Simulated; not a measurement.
# AlBW (P1): further runs

The runs below take AlBW through relaxation of cell and atoms, with PBE.

Program: an electronic-structure code. These are calculated values, not measurements. Logs are shortened: lines on timing, memory, paths and dates and some standing lists are left out, and cuts for length are marked.

### Step 1. The cell of the first run

The typed cell holds 6 atoms: a = 7.135 Å, b = 7.135 Å, c = 3.102 Å, α = 90.00°, β = 90.00°, γ = 154.07°.

### Step 2. Relaxation of cell and atoms, PBE (all atoms moved at random, sigma 0.02 Å a component)

Input file input.yaml:

```yaml
crystal:
  lattice:
    - [1.6008, -6.95295, 0.0]
    - [1.6008, 6.95295, 0.0]
    - [0.0, 0.0, 3.102]
  atoms:
    - { symbol: Al, position: [0.69730655, 0.30326303, 0.24143251] }
    - { symbol: Al, position: [0.30022332, 0.70045526, 0.75080495] }
    - { symbol: B, position: [0.54295574, 0.46963663, 0.25695196] }
    - { symbol: B, position: [0.46236735, 0.53640701, 0.75408976] }
    - { symbol: W, position: [0.07641173, 0.89569594, 0.76144357] }
    - { symbol: W, position: [0.92073531, 0.09454213, 0.23527725] }
hamiltonian:
  xc: pbe
  pseudopotentials: { kind: paw }
kpoints:
  mp_grid: { grid: [9, 9, 9] }
scf:
  occupations: { method: fermi_dirac, width: 0.05 }
output:
  forces: true
  stress: true
  eigenvalues: true
relax:
  f_tol: 0.01
  max_steps: 40
  cell: { stress_tol: 0.05 }
```

Potentials or basis: built-in PAW.

Command:

```
> dft run input.yaml --threads 2 --pin off --max-ram 5632MiB --backend cpu --events-out ev --progress --plain --runs-dir out
```

Output:

```text
Warning: RAYON_NUM_THREADS=2 ignored (pool sized by the plan → 2); use --threads N
basis.fft_grid_basis auto: the FFT boxes are laid along the combinations [[1, 1, 0], [0, 1, 0], [0, 0, 1]] of the cell's own vectors, 3.202, 7.135 and 3.102 Å long. The dense box has 24×48×24 points. Along the cell's own vectors, as sized, it would have 48×48×24, 2.00 times as many. basis.fft_grid_basis: typed keeps the cell's own vectors: state it where this run's energies or levels are differenced outside the engine with another run's, or held beside a run that keeps those vectors.
Engine: dft, x86_64-unknown-linux-gnu
Pseudopotentials: kind: paw
Pseudopotential: Al, paw, valence charge 3, recommended cutoff 420 eV (normal), Al.paw
Pseudopotential: B, paw, valence charge 3, recommended cutoff 420 eV (normal), B.paw
Pseudopotential: W, paw, valence charge 14, recommended cutoff 420 eV (normal), W.paw
Functional definition: PBE
  parameter kappa = 0.804
  parameter beta = 0.06672455060314922
  exchange = pbe_x(kappa = kappa, mu = beta*pi^2/3)
  correlation = pbe_c(beta = beta)
Crystal: 6 atoms, lattice volume = 69.052 Å³
Basis set: ecut = 420 eV, 1337 PW (Γ), FFT grids on a1+a2, a2, a3, exchange–correlation on 48×96×48 points (8 copies of the dense FFT grid, shifted against one another)
Bands: 26, of which v1, the nominal top of the filled ones, is band 20 counted from 1 (19 counted from 0)
Symmetry: 1 space group operations
Space group: P1 (ITA 1), of the structure as read, at distance tolerance 4.1e-5 Å
k-points: 365 of 729 (time reversal used)
Non-local potential: Al, projectors of the file, l = 0: 2, l = 1: 2, l = 2: 1
Non-local potential: B, projectors of the file, l = 0: 2, l = 1: 2, l = 2: 1
Non-local potential: W, projectors of the file, l = 0: 3, l = 1: 2, l = 2: 2, l = 3: 1
PAW form: soft (Blöchl's): semilocal exchange-correlation on the pseudo side does not see the compensation charge
PAW one-centre angular grid: Al, 110 points (default); XC on 64 Gauss nodes
PAW one-centre angular grid: B, 110 points (default); XC on 64 Gauss nodes
PAW one-centre angular grid: W, 590 points (default); XC on 64 Gauss nodes
Initial density: superposition of atomic densities (neutral atoms: chi_scale 0, normalization atom), corrected by the library's trained network
Initial wavefunctions: pseudopotential atomic-orbital guess
Functional: x = pbe(κ = 0.804, μ = 0.2195149727645171), c = pbe(β = 0.06672455060314922)
SCF iter   1: F=—  HF=-22158.143834 eV  |F-HF|=—  |Δ(HF+E_count)|=         —  Δρ=2.59e-3  dr2=7.12e-3  ethr=1.77e-3  ⟨swp⟩=6.6  Hψ=48389  notcnv=0
preconditioner: auto → Kerker (q_TF=auto, 2.491 Å⁻¹)  [metal: Δε(μ)=0.003 eV  Ē_g=7.634 eV  σ=0.050 eV  W_gap=0.01  n_scr=18 (ndim 8)  ℏωp=21.9 eV  f_vac=0.000  D(μ)=1.25/eV (n_scr^D=4)]
SCF iter   2: F=—  HF=-22158.143500 eV  |F-HF|=—  |Δ(HF+E_count)|=   3.34e-4  Δρ=1.51e-3  dr2=3.41e-3  ethr=1.78e-5  ⟨swp⟩=1.1  Hψ=12466  notcnv=0  defer=1
SCF iter   3: F=—  HF=-22158.143212 eV  |F-HF|=—  |Δ(HF+E_count)|=   2.88e-4  Δρ=2.14e-4  dr2=3.23e-5  ethr=8.53e-6  ⟨swp⟩=2.2  Hψ=11721  notcnv=0  defer=1
SCF iter   4: F=—  HF=-22158.143178 eV  |F-HF|=—  |Δ(HF+E_count)|=   3.38e-5  Δρ=7.12e-5  dr2=4.80e-6  ethr=8.09e-8  ⟨swp⟩=2.3  Hψ=14570  notcnv=0  defer=1
SCF iter   5: F=—  HF=-22158.143177 eV  |F-HF|=—  |Δ(HF+E_count)|=   7.95e-7  Δρ=1.12e-5  dr2=1.99e-7  ethr=1.20e-8  ⟨swp⟩=2.2  Hψ=12248  notcnv=0  defer=1
SCF iter   6: F=-22158.143177 eV  HF=-22158.143177 eV  |F-HF|=2.92e-9  |Δ(HF+E_count)|=   2.61e-8  Δρ=2.27e-6  dr2=4.54e-9  ethr=2.50e-10  ⟨swp⟩=6.9  Hψ=38944  notcnv=0
SCF 1 converged in 6 iterations: F = -22158.143177 eV  dr2 = 4.54e-9
relax step   1: F+E_penalty+E_count = -22158.14317744 eV  Δ(F+E_penalty+E_count) = +0.000e0 eV  max|allowed force component| = 1.025e0 eV/Å  Δτ_max = 0.0000 Å  P = +5.927 GPa  Ω = 69.052 Å³  (6 SCF iters, dr2 threshold 1.00e-7 eV, accepted)
Crystal: 6 atoms, lattice volume = 70.561 Å³
Basis set: ecut = 420 eV, 1385 PW (Γ), FFT grids on a1+a2, a2, a3, exchange–correlation on 48×96×48 points (8 copies of the dense FFT grid, shifted against one another)
Initial density: handed on by an earlier stage of this run
Initial wavefunctions: those handed on with the density
iter 1 solved again at ethr=3.45e-4 eV; its pass at ethr=3.10e-3 eV (dr2=1.38e-1 eV) is discarded
SCF iter   1: F=—  HF=-22158.278541 eV  |F-HF|=—  |Δ(HF+E_count)|=         —  Δρ=8.88e-3  dr2=1.40e-1  ethr=3.45e-4  ⟨swp⟩=1.0  Hψ=54051  notcnv=0
preconditioner: auto → Kerker (q_TF=auto, 2.482 Å⁻¹)  [metal: Δε(μ)=0.002 eV  Ē_g=7.464 eV  σ=0.050 eV  W_gap=0.01  n_scr=18 (ndim 8)  ℏωp=21.7 eV  f_vac=0.000  D(μ)=1.17/eV (n_scr^D=2)]
[... 63 lines left out ...]
iter 1 solved again at ethr=9.14e-8 eV; its pass at ethr=3.10e-3 eV (dr2=3.65e-5 eV) is discarded
SCF iter   1: F=—  HF=-22158.287656 eV  |F-HF|=—  |Δ(HF+E_count)|=         —  Δρ=8.68e-5  dr2=2.51e-7  ethr=9.14e-8  ⟨swp⟩=3.1  Hψ=71435  notcnv=0
SCF iter   2: F=—  HF=-22158.287675 eV  |F-HF|=—  |Δ(HF+E_count)|=   1.93e-5  Δρ=4.47e-5  dr2=6.72e-8  ethr=6.27e-10  ⟨swp⟩=2.0  Hψ=13824  notcnv=0
SCF iter   3: F=—  HF=-22158.287677 eV  |F-HF|=—  |Δ(HF+E_count)|=   1.64e-6  Δρ=1.38e-6  dr2=3.96e-10  ethr=1.68e-10  ⟨swp⟩=2.9  Hψ=17516  notcnv=0
iter 4 did not close the SCF: its close was put off for the readings that it lacked (scf_convergence_deferred on its scf_iter line)
SCF iter   4: F=-22158.287677 eV  HF=-22158.287677 eV  |F-HF|=1.09e-11  |Δ(HF+E_count)|=  4.11e-10  Δρ=4.12e-7  dr2=5.85e-11  ethr=1.00e-12  ⟨swp⟩=2.0  Hψ=13542  notcnv=0
iter 5 did not close the SCF: its close was put off for the readings that it lacked (scf_convergence_deferred on its scf_iter line)
SCF iter   5: F=-22158.287677 eV  HF=-22158.287677 eV  |F-HF|=3.64e-12  |Δ(HF+E_count)|=  2.55e-11  Δρ=4.91e-8  dr2=1.54e-12  ethr=1.00e-12  ⟨swp⟩=1.0  Hψ=9490  notcnv=0
iter 6 did not close the SCF: its close was put off for the readings that it lacked (scf_convergence_deferred on its scf_iter line)
SCF iter   6: F=-22158.287677 eV  HF=-22158.287677 eV  |F-HF|=3.64e-12  |Δ(HF+E_count)|=  3.64e-12  Δρ=8.29e-9  dr2=4.65e-14  ethr=1.00e-12  ⟨swp⟩=1.0  Hψ=9490  notcnv=0
iter 7 did not close the SCF: its close was put off for the readings that it lacked (scf_convergence_deferred on its scf_iter line)
SCF iter   7: F=-22158.287677 eV  HF=-22158.287677 eV  |F-HF|=3.64e-12  |Δ(HF+E_count)|=  7.28e-12  Δρ=2.04e-9  dr2=5.15e-15  ethr=1.00e-12  ⟨swp⟩=1.0  Hψ=9490  notcnv=0
SCF iter   8: F=-22158.287677 eV  HF=-22158.287677 eV  |F-HF|=0.00e0  |Δ(HF+E_count)|=  3.64e-12  Δρ=5.93e-10  dr2=2.80e-16  ethr=1.00e-12  ⟨swp⟩=1.1  Hψ=20849  notcnv=0
SCF 7 converged in 8 iterations: F = -22158.287677 eV  dr2 = 2.80e-16
relax step   7: F+E_penalty+E_count = -22158.28767697 eV  Δ(F+E_penalty+E_count) = -1.047e-3 eV  max|allowed force component| = 6.541e-4 eV/Å  Δτ_max = 0.0000 Å  P = +0.017 GPa  Ω = 70.326 Å³  stress off target by 2.04e-2 GPa  SCF on the basis re-selected at this cell (its energy is not comparable with the rows above)  (8 SCF iters)
basis re-selected at this cell: Δ(F+E_penalty+E_count) = -1.047e-3 eV, ΔP = +0.017 GPa vs the last step (what re-selecting the basis moved, of the pressure what is left beyond the Pulay correction that the steps carried, after the strain that the cell walked since its last selection, with what the two solves' SCF thresholds leave and, on support functions, any second-order correction that the steps lacked; it is no measure of the basis error at this ecutwfc). The dense FFT grid was sized anew with the basis: this SCF ran on 24×50×24 points, the steps before it on 24×48×24, so part of this shift can come from that change (see relax.cell in the input reference). This SCF's stress stands 2.04e-2 GPa from its target on what of the cell is left free (relax.cell.stress_tol is 5.00e-2 GPa) and its largest allowed force component is 6.54e-4 eV/Å (relax.f_tol is 1.00e-2 eV/Å): within both
SCF converged after 8 iterations
Free energy (F): -22158.287677 eV
Harris-Foulkes:  -22158.287677 eV  (|F-HF|=0.00e0)
Internal energy: -22158.277565 eV  (E = F + TS)
E sigma→0 (E₀):  -22158.282621 eV
Entropy (-TS):   -0.010112 eV (-1.685 meV/atom)
Fermi energy:    16.584827 eV
--- Per-component energies (eV) ---
  E_band       = -222.227905
  E_kinetic    = 1054.245695
  E_local      = -2437.269658  (includes V_loc(G=0)·N_el)
  E_nonlocal   = 43.442781
  E_hartree    = 999.783610
  E_xc         = -682.172982
  E_vxc        = -617.888193  (∫ρ·V_xc dr)
  E_paw        = -18218.051965  (= ΣΔE_a)
  E_vpaw       = -264.325633  (= ΣTr[D̂ρ^β])
  E_aug_tail   = -0.000117  (compensation charges beyond the density's cutoff)
  E_ewald      = -2918.254929
  E_smearing   = -0.010112  (= −TS)
  E_closure    = -0.000000  (closes the sum)
  Σ components = -22158.287677   (vs F -22158.287677, Δ=0.00e0)
--- Forces (eV/Å), atoms counted from 1 ---
  atom   1  Al     0.00001524    -0.00065415    -0.00002758
  atom   2  Al    -0.00001380     0.00064056     0.00002410
  atom   3  B      0.00009724    -0.00042747     0.00003908
  atom   4  B     -0.00002033     0.00045630     0.00001400
  atom   5  W     -0.00012187     0.00039409    -0.00005412
  atom   6  W      0.00004352    -0.00040933     0.00000452
  max |Σ_I F_I| component: 2.03e-10 eV/Å
--- Stress (GPa, compression-positive) ---
        0.013907       0.000617      -0.000048
        0.000617       0.020344      -0.000186
       -0.000048      -0.000186       0.015930
  P = ⅓ Tr σ = 0.0167 GPa (0.167 kbar)
--- Band table (eV; the first three rows and the last of 365) ---
  k-point 0: bands = ["-57.7011", "-57.6786", "-22.1290", "-22.0151", "-21.9608", "-21.9245", "-21.8320", "-21.8013", "2.8374", "6.5645", "6.8116", "11.8305", "11.9565", "12.0142", "12.1038", "12.5578", "13.5283", "15.9395", "16.6682", "16.9529", "17.6056", "17.6924", "18.6009", "18.8941", "19.7469", "20.0915"]
  k-point 1: bands = ["-57.6991", "-57.6780", "-22.1223", "-22.0100", "-21.9649", "-21.9590", "-21.8620", "-21.7980", "3.0272", "6.8037", "6.9518", "10.7913", "11.9514", "11.9808", "12.6581", "13.0040", "13.5648", "15.4565", "16.2462", "16.7056", "16.8507", "17.2978", "19.0182", "19.5971", "19.7004", "20.3766"]
  k-point 2: bands = ["-57.6938", "-57.6766", "-22.1160", "-22.0547", "-21.9965", "-21.9549", "-21.9239", "-21.8036", "3.5711", "7.3702", "7.4723", "9.4239", "12.0258", "12.2167", "12.7857", "12.8071", "13.8512", "14.3042", "15.9412", "16.1775", "16.6723", "16.7480", "18.9194", "19.4721", "19.6375", "19.7759"]
  k-point 364: bands = ["-57.6934", "-57.6725", "-22.1791", "-22.1174", "-22.0993", "-21.9468", "-21.8466", "-21.7834", "4.3870", "7.2635", "8.6836", "9.8841", "10.8936", "11.0511", "12.0681", "12.9114", "14.2702", "14.4023", "14.9845", "15.1610", "17.2695", "17.7228", "18.4388", "19.0111", "19.6793", "20.4123"]
--- Relaxed structure (6 steps of the walk, 6 accepted, 1 SCFs on fresh bases) ---
  F+E_penalty+E_count = -22158.28767697 eV   max|allowed force component| = 6.541e-4 eV/Å   (the final SCF, on the basis selected at the relaxed cell)
  cell:  # Å, volume = 70.3265 Å³
    - [1.6108407568003391, -7.001316718717012, -2.9817258095606605e-6]
    - [1.6108130477760938, 7.001310339179405, 3.429777232393421e-6]
    - [4.341127916127013e-7, 1.4302190031671131e-6, 3.117887804713298]
  atoms:
    - { symbol: Al, position: [0.6998413675419166, 0.300159796345263, 0.250001224457521] }
    - { symbol: Al, position: [0.30015926282492456, 0.6998409894666685, 0.7499996052279095] }
    - { symbol: B, position: [0.5340411528326875, 0.46595412506417144, 0.24999922186224005] }
    - { symbol: B, position: [0.4659571909704721, 0.5340439655466078, 0.749999126735697] }
    - { symbol: W, position: [0.09021096936444181, 0.9097945426620813, 0.7500011019714992] }
    - { symbol: W, position: [0.9097900564655567, 0.0902065809152079, 0.24999971974513302] }
```

It took 4.7 min on 2 threads of Intel Xeon at 2.70GHz, shared host; peak memory 0.84 GiB.

Results:

| Item | Value |
| --- | --- |
| Free energy | -22158.2877 eV |
| Relaxed volume | 11.72 Å³/atom |
| Relaxed cell | a = 7.184 Å, b = 7.184 Å, c = 3.118 Å, α = 90.00°, β = 90.00°, γ = 154.09° |
| Space group after relaxing (to 0.05 Å) | Cmcm (No. 63) |
| Energy gained by relaxing | 24.1 meV/atom |
| Ionic steps | 7 |
| Pressure after relaxing | 0.0 GPa |
| Band gap on the k mesh | none (metal or under the smearing width) |

The path:
```csv
step,energy change (eV),largest force (eV/Å),volume (Å³)
1,0.0000,1.4007,69.05
2,-0.1114,0.5422,70.56
3,-0.1366,0.1288,70.35
4,-0.1434,0.0203,70.33
5,-0.1434,0.0024,70.34
6,-0.1435,0.0008,70.33
7,-0.1445,0.0007,70.33
```

Final structure:
```cif
data_structure
_symmetry_space_group_name_H-M 'P 1'
_symmetry_Int_Tables_number 1
_cell_length_a 7.1842
_cell_length_b 7.1842
_cell_length_c 3.1179
_cell_angle_alpha 90.000
_cell_angle_beta 90.000
_cell_angle_gamma 154.086
_cell_volume 70.33
loop_
_atom_site_label
_atom_site_type_symbol
_atom_site_fract_x
_atom_site_fract_y
_atom_site_fract_z
_atom_site_occupancy
Al1 Al 0.69984 0.30016 0.25000 1
Al2 Al 0.30016 0.69984 0.75000 1
B1 B 0.53404 0.46595 0.25000 1
B2 B 0.46596 0.53404 0.75000 1
W1 W 0.09021 0.90979 0.75000 1
W2 W 0.90979 0.09021 0.25000 1
```

Caveat: the plane-wave basis is chosen anew once the cell has moved, so the energies of steps on either side of that aren't comparable.

(Continued in part 2 of 2.)
